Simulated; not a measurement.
# CuSn (Sorosite) (P6_3/mmc): reference runs, part 2 of 2

The steps go on from the part before.

## (5) Single point, PBEsol, 18.56 Å³/atom (volume scaled by 0.96)

The input, input.yaml:

```yaml
crystal:
  lattice:
    - [4.1333714366, 0.0, 0.0]
    - [-2.0666857183, 3.5796046674, 0.0]
    - [0.0, 0.0, 5.017261844]
  atoms:
    - { symbol: Sn, position: [0.6666666667, 0.3333333333, 0.75] }
    - { symbol: Sn, position: [0.3333333333, 0.6666666667, 0.25] }
    - { symbol: Cu, position: [0.0, 0.0, 0.5] }
    - { symbol: Cu, position: [0.0, 0.0, 0.0] }
hamiltonian:
  xc: pbesol
  pseudopotentials: { kind: paw }
kpoints:
  mp_grid: { grid: [7, 7, 5] }
scf:
  occupations: { method: fermi_dirac, width: 0.05 }
output:
  forces: true
  stress: true
  eigenvalues: true
```

Potentials or basis: built-in PAW.

Started as:

```
$ dft run input.yaml --threads 2 --pin off --max-ram 5632MiB --backend cpu --events-out ev --progress --plain --runs-dir out
```

Output:

```text
Warning: RAYON_NUM_THREADS=2 ignored (pool sized by the plan → 2); use --threads N
Engine: dft, x86_64-unknown-linux-gnu
Pseudopotentials: kind: paw
Pseudopotential: Sn, paw, valence charge 14, recommended cutoff 420 eV (normal), Sn.paw
Pseudopotential: Cu, paw, valence charge 19, recommended cutoff 420 eV (normal), Cu.paw
Functional definition: PBEsol
  exchange = pbesol_x
  correlation = pbesol_c
Crystal: 4 atoms, lattice volume = 74.235 Å³
Basis set: ecut = 420 eV, 1433 PW (Γ), exchange–correlation on 60×60×72 points (8 copies of the dense FFT grid, shifted against one another)
Bands: 40, of which v1, the nominal top of the filled ones, is band 33 counted from 1 (32 counted from 0)
Symmetry: 24 space group operations
Space group: P63/mmc (ITA 194), of the structure as read, at distance tolerance 4.2e-5 Å
k-points: 24 of 245
Non-local potential: Sn, projectors of the file, l = 0: 2, l = 1: 2, l = 2: 2, l = 3: 2
[... 39 lines left out ...]
  E_ewald      = -8330.503585
  E_core_change = 0.982084  (= ΣΔE_core)
  E_smearing   = -0.009917  (= −TS)
  E_closure    = -0.000000  (closes the sum)
  Σ components = -25077.315078   (vs F -25077.315078, Δ=0.00e0)
--- Forces (eV/Å), atoms counted from 1 ---
  atom   1  Sn     0.00000000    -0.00000000     0.00000000
  atom   2  Sn    -0.00000000     0.00000000     0.00000000
  atom   3  Cu    -0.00000000     0.00000000     0.00000000
  atom   4  Cu    -0.00000000     0.00000000     0.00000000
  max |Σ_I F_I| component: 1.05e-30 eV/Å
--- Stress (GPa, compression-positive) ---
       -1.564361      -0.000000       0.000000
        0.000000      -1.564361       0.000000
        0.000000       0.000000      -0.581221
  P = ⅓ Tr σ = -1.2366 GPa (-12.366 kbar)
--- Band table (eV; the first three rows and the last of 24) ---
  k-point 0: bands = ["-99.6336", "-99.6276", "-57.1726", "-57.1726", "-57.1664", "-57.1664", "-57.1564", "-57.0860", "-8.1073", "-8.1073", "-8.0753", "-8.0392", "-8.0392", "-8.0331", "-8.0331", "-8.0198", "-7.9948", "-7.9948", "2.1206", "7.5298", "8.1612", "8.8895", "8.9235", "8.9235", "9.5024", "9.5024", "9.9297", "9.9297", "10.4783", "10.4783", "11.9687", "14.3748", "14.3748", "15.5850", "15.5850", "16.6803", "17.2040", "19.1586", "20.5966", "20.5966"]
  k-point 1: bands = ["-99.6330", "-99.6282", "-57.1721", "-57.1721", "-57.1670", "-57.1670", "-57.1497", "-57.0927", "-8.1072", "-8.1072", "-8.0692", "-8.0501", "-8.0501", "-8.0281", "-8.0281", "-8.0243", "-7.9893", "-7.9893", "2.3666", "5.9160", "9.0174", "9.0174", "9.0328", "9.4724", "9.5710", "9.5710", "9.8458", "9.8458", "10.3264", "10.3264", "12.4018", "14.6614", "14.6614", "15.6479", "15.6479", "17.0041", "17.2139", "18.3225", "19.7638", "19.7638"]
  k-point 2: bands = ["-99.6315", "-99.6297", "-57.1705", "-57.1705", "-57.1686", "-57.1686", "-57.1321", "-57.1103", "-8.0992", "-8.0992", "-8.0782", "-8.0782", "-8.0539", "-8.0367", "-8.0067", "-8.0067", "-7.9911", "-7.9911", "3.0998", "4.3013", "9.2728", "9.2728", "9.4010", "9.5991", "9.5991", "9.7580", "9.7580", "9.7654", "10.0261", "10.0261", "14.0908", "15.2846", "15.2846", "15.6802", "15.6802", "16.1356", "17.7909", "17.8817", "18.8371", "18.8371"]
  k-point 23: bands = ["-99.6315", "-99.6297", "-57.1706", "-57.1705", "-57.1686", "-57.1686", "-57.1321", "-57.1103", "-8.0888", "-8.0819", "-8.0780", "-8.0418", "-8.0366", "-8.0249", "-8.0197", "-8.0142", "-8.0058", "-8.0035", "5.4926", "5.8889", "8.0918", "8.4182", "8.7791", "9.3482", "9.5856", "9.7576", "9.7648", "9.9147", "9.9568", "10.0464", "10.4754", "10.6700", "11.0592", "11.4046", "17.6691", "18.6168", "20.2265", "20.2947", "20.9498", "21.1550"]
```

Run time: 5 s. Hardware: 2 threads of AMD EPYC, shared host; peak memory 0.43 GiB.

What came out:

```yaml
Free_energy: -25077.3151 eV
Pressure: -1.2 GPa
Band_gap_on_the_k_mesh: none (metal or under the smearing width)
```

Caveat: the PAW data sets come from PBE, with cores solved anew for the run's functional, which leaves a small shift of forces and pressure.

## (6) Single point, PBEsol, 18.95 Å³/atom (volume scaled by 0.98)

input.yaml: that of step 5 with these lines changed.

```diff
@@ -2,5 +2,5 @@
   lattice:
-    - [4.1333714366, 0.0, 0.0]
-    - [-2.0666857183, 3.5796046674, 0.0]
-    - [0.0, 0.0, 5.017261844]
+    - [4.1618783473, 0.0, 0.0]
+    - [-2.0809391737, 3.6042923763, 0.0]
+    - [0.0, 0.0, 5.0518647433]
   atoms:
```

Potentials or basis: built-in PAW.

Started as:

```
$ dft run input.yaml --threads 2 --pin off --max-ram 5632MiB --backend cpu --events-out ev --progress --plain --runs-dir out
```

Run time: 5.4 s. Hardware: 2 threads of AMD EPYC, shared host; peak memory 0.43 GiB.

Results (log left out):

| Property | Result |
| --- | --- |
| Free energy | -25077.2949 eV |
| Pressure | -2.9 GPa |
| Band gap on the k mesh | none (metal or under the smearing width) |

Caveat: the PAW data sets come from PBE, with cores solved anew for the run's functional, which leaves a small shift of forces and pressure.

## (7) Single point, PBEsol, 19.33 Å³/atom

input.yaml: that of step 6 with these lines changed.

```diff
@@ -2,5 +2,5 @@
   lattice:
-    - [4.1618783473, 0.0, 0.0]
-    - [-2.0809391737, 3.6042923763, 0.0]
-    - [0.0, 0.0, 5.0518647433]
+    - [4.19, 0.0, 0.0]
+    - [-2.095, 3.6286464419, 0.0]
+    - [0.0, 0.0, 5.086]
   atoms:
```

Started as:

```
$ dft run input.yaml --threads 2 --pin off --max-ram 5632MiB --backend cpu --events-out ev --progress --plain --runs-dir out
```

Run time: 5.7 s. Hardware: 2 threads of AMD EPYC, shared host; peak memory 0.43 GiB.

It converged, with:

```yaml
Free_energy: -25077.2594 eV
Pressure: -4.4 GPa
Band_gap_on_the_k_mesh: none (metal or under the smearing width)
```

Caveat: the PAW data sets come from PBE, with cores solved anew for the run's functional, which leaves a small shift of forces and pressure.

## (8) Single point, PBEsol, 19.72 Å³/atom (volume scaled by 1.02)

input.yaml: that of step 7 with these lines changed.

```diff
@@ -2,5 +2,5 @@
   lattice:
-    - [4.19, 0.0, 0.0]
-    - [-2.095, 3.6286464419, 0.0]
-    - [0.0, 0.0, 5.086]
+    - [4.2177491531, 0.0, 0.0]
+    - [-2.1088745765, 3.6526779134, 0.0]
+    - [0.0, 0.0, 5.1196831008]
   atoms:
@@ -21 +21,5 @@
   eigenvalues: true
+  write_density: true
+  write_potential: true
+  elf: true
+  volumetric_format: npy
```

Started as:

```
$ dft run input.yaml --threads 2 --pin off --max-ram 5632MiB --backend cpu --events-out ev --progress --plain --runs-dir out
```

It took 7.6 s on 2 threads of AMD EPYC, shared host; peak memory 0.44 GiB.

The run converged. Its results:

| Property | Result |
| --- | --- |
| Free energy | -25077.2107 eV |
| Pressure | -5.7 GPa |
| Band gap on the k mesh | none (metal or under the smearing width) |

Caveat: the PAW data sets come from PBE, with cores solved anew for the run's functional, which leaves a small shift of forces and pressure.

## (9) Single point, PBEsol, 20.11 Å³/atom (volume scaled by 1.04)

input.yaml: that of step 8 with these lines changed.

```diff
@@ -2,5 +2,5 @@
   lattice:
-    - [4.2177491531, 0.0, 0.0]
-    - [-2.1088745765, 3.6526779134, 0.0]
-    - [0.0, 0.0, 5.1196831008]
+    - [4.245137902, 0.0, 0.0]
+    - [-2.122568951, 3.6763972657, 0.0]
+    - [0.0, 0.0, 5.1529287278]
   atoms:
@@ -21,5 +21 @@
   eigenvalues: true
-  write_density: true
-  write_potential: true
-  elf: true
-  volumetric_format: npy
```

Potentials or basis: built-in PAW.

Started as:

```
$ dft run input.yaml --threads 2 --pin off --max-ram 5632MiB --backend cpu --events-out ev --progress --plain --runs-dir out
```

Run time: 5.9 s. Hardware: 2 threads of AMD EPYC, shared host; peak memory 0.43 GiB.

The run converged. Its results:

| Quantity | Value |
| --- | --- |
| Free energy | -25077.1502 eV |
| Pressure | -6.8 GPa |
| Band gap on the k mesh | none (metal or under the smearing width) |

Caveat: the PAW data sets come from PBE, with cores solved anew for the run's functional, which leaves a small shift of forces and pressure.

## (10) Single point, PBEsol, 20.49 Å³/atom (volume scaled by 1.06)

input.yaml: that of step 9 with these lines changed.

```diff
@@ -2,5 +2,5 @@
   lattice:
-    - [4.245137902, 0.0, 0.0]
-    - [-2.122568951, 3.6763972657, 0.0]
-    - [0.0, 0.0, 5.1529287278]
+    - [4.2721777259, 0.0, 0.0]
+    - [-2.136088863, 3.6998144402, 0.0]
+    - [0.0, 0.0, 5.1857508148]
   atoms:
```

Started as:

```
$ dft run input.yaml --threads 2 --pin off --max-ram 5632MiB --backend cpu --events-out ev --progress --plain --runs-dir out
```

Run time: 5.7 s. Hardware: 2 threads of AMD EPYC, shared host; peak memory 0.43 GiB.

It converged, with:

```
Free energy            : -25077.0796 eV
Pressure               : -7.8 GPa
Band gap on the k mesh : none (metal or under the smearing width)
```

Caveat: the PAW data sets come from PBE, with cores solved anew for the run's functional, which leaves a small shift of forces and pressure.

## (11) Equation of state, PBEsol

Potentials or basis: built-in PAW.

This step only gathers the single runs of the series.

What came out:

```
Equilibrium volume                        : 18.30 Å³/atom
Bulk modulus at fixed shape and positions : 93 GPa
Pressure derivative of the bulk modulus   : 5.2
```

Energy against volume, from the lowest point:
| volume (Å³/atom) | energy (meV/atom) |
| --- | --- |
| 18.172 | 0.00 |
| 18.559 | 0.73 |
| 18.945 | 5.78 |
| 19.332 | 14.65 |
| 19.719 | 26.84 |
| 20.105 | 41.94 |
| 20.492 | 59.60 |

Caveat: the cell was scaled at fixed shape and fractional positions, which overstates the stiffness of a crystal with free parameters, most of all of layers and chains.

## (12) Overview

```csv
task,cell,gap on the mesh (eV),pressure (GPa)
single point,as given,none,-4.4
single point,"atoms moved at random, drawn with an rms of 0.05 Å",none,-4.1
equation of state,as given,-,-
```

Alike in all rows: level PBEsol; potentials or basis built-in PAW; no spin polarisation; k mesh 7 × 7 × 5; cutoff (eV) 420; smearing fermi-dirac 0.05 eV.

Caveats: the PAW data sets come from PBE, with cores solved anew for the run's functional, which leaves a small shift of forces and pressure (some runs); the cell was scaled at fixed shape and fractional positions, which overstates the stiffness of a crystal with free parameters, most of all of layers and chains (some runs).

Absolute energies hang on the potentials; compare differences alone.
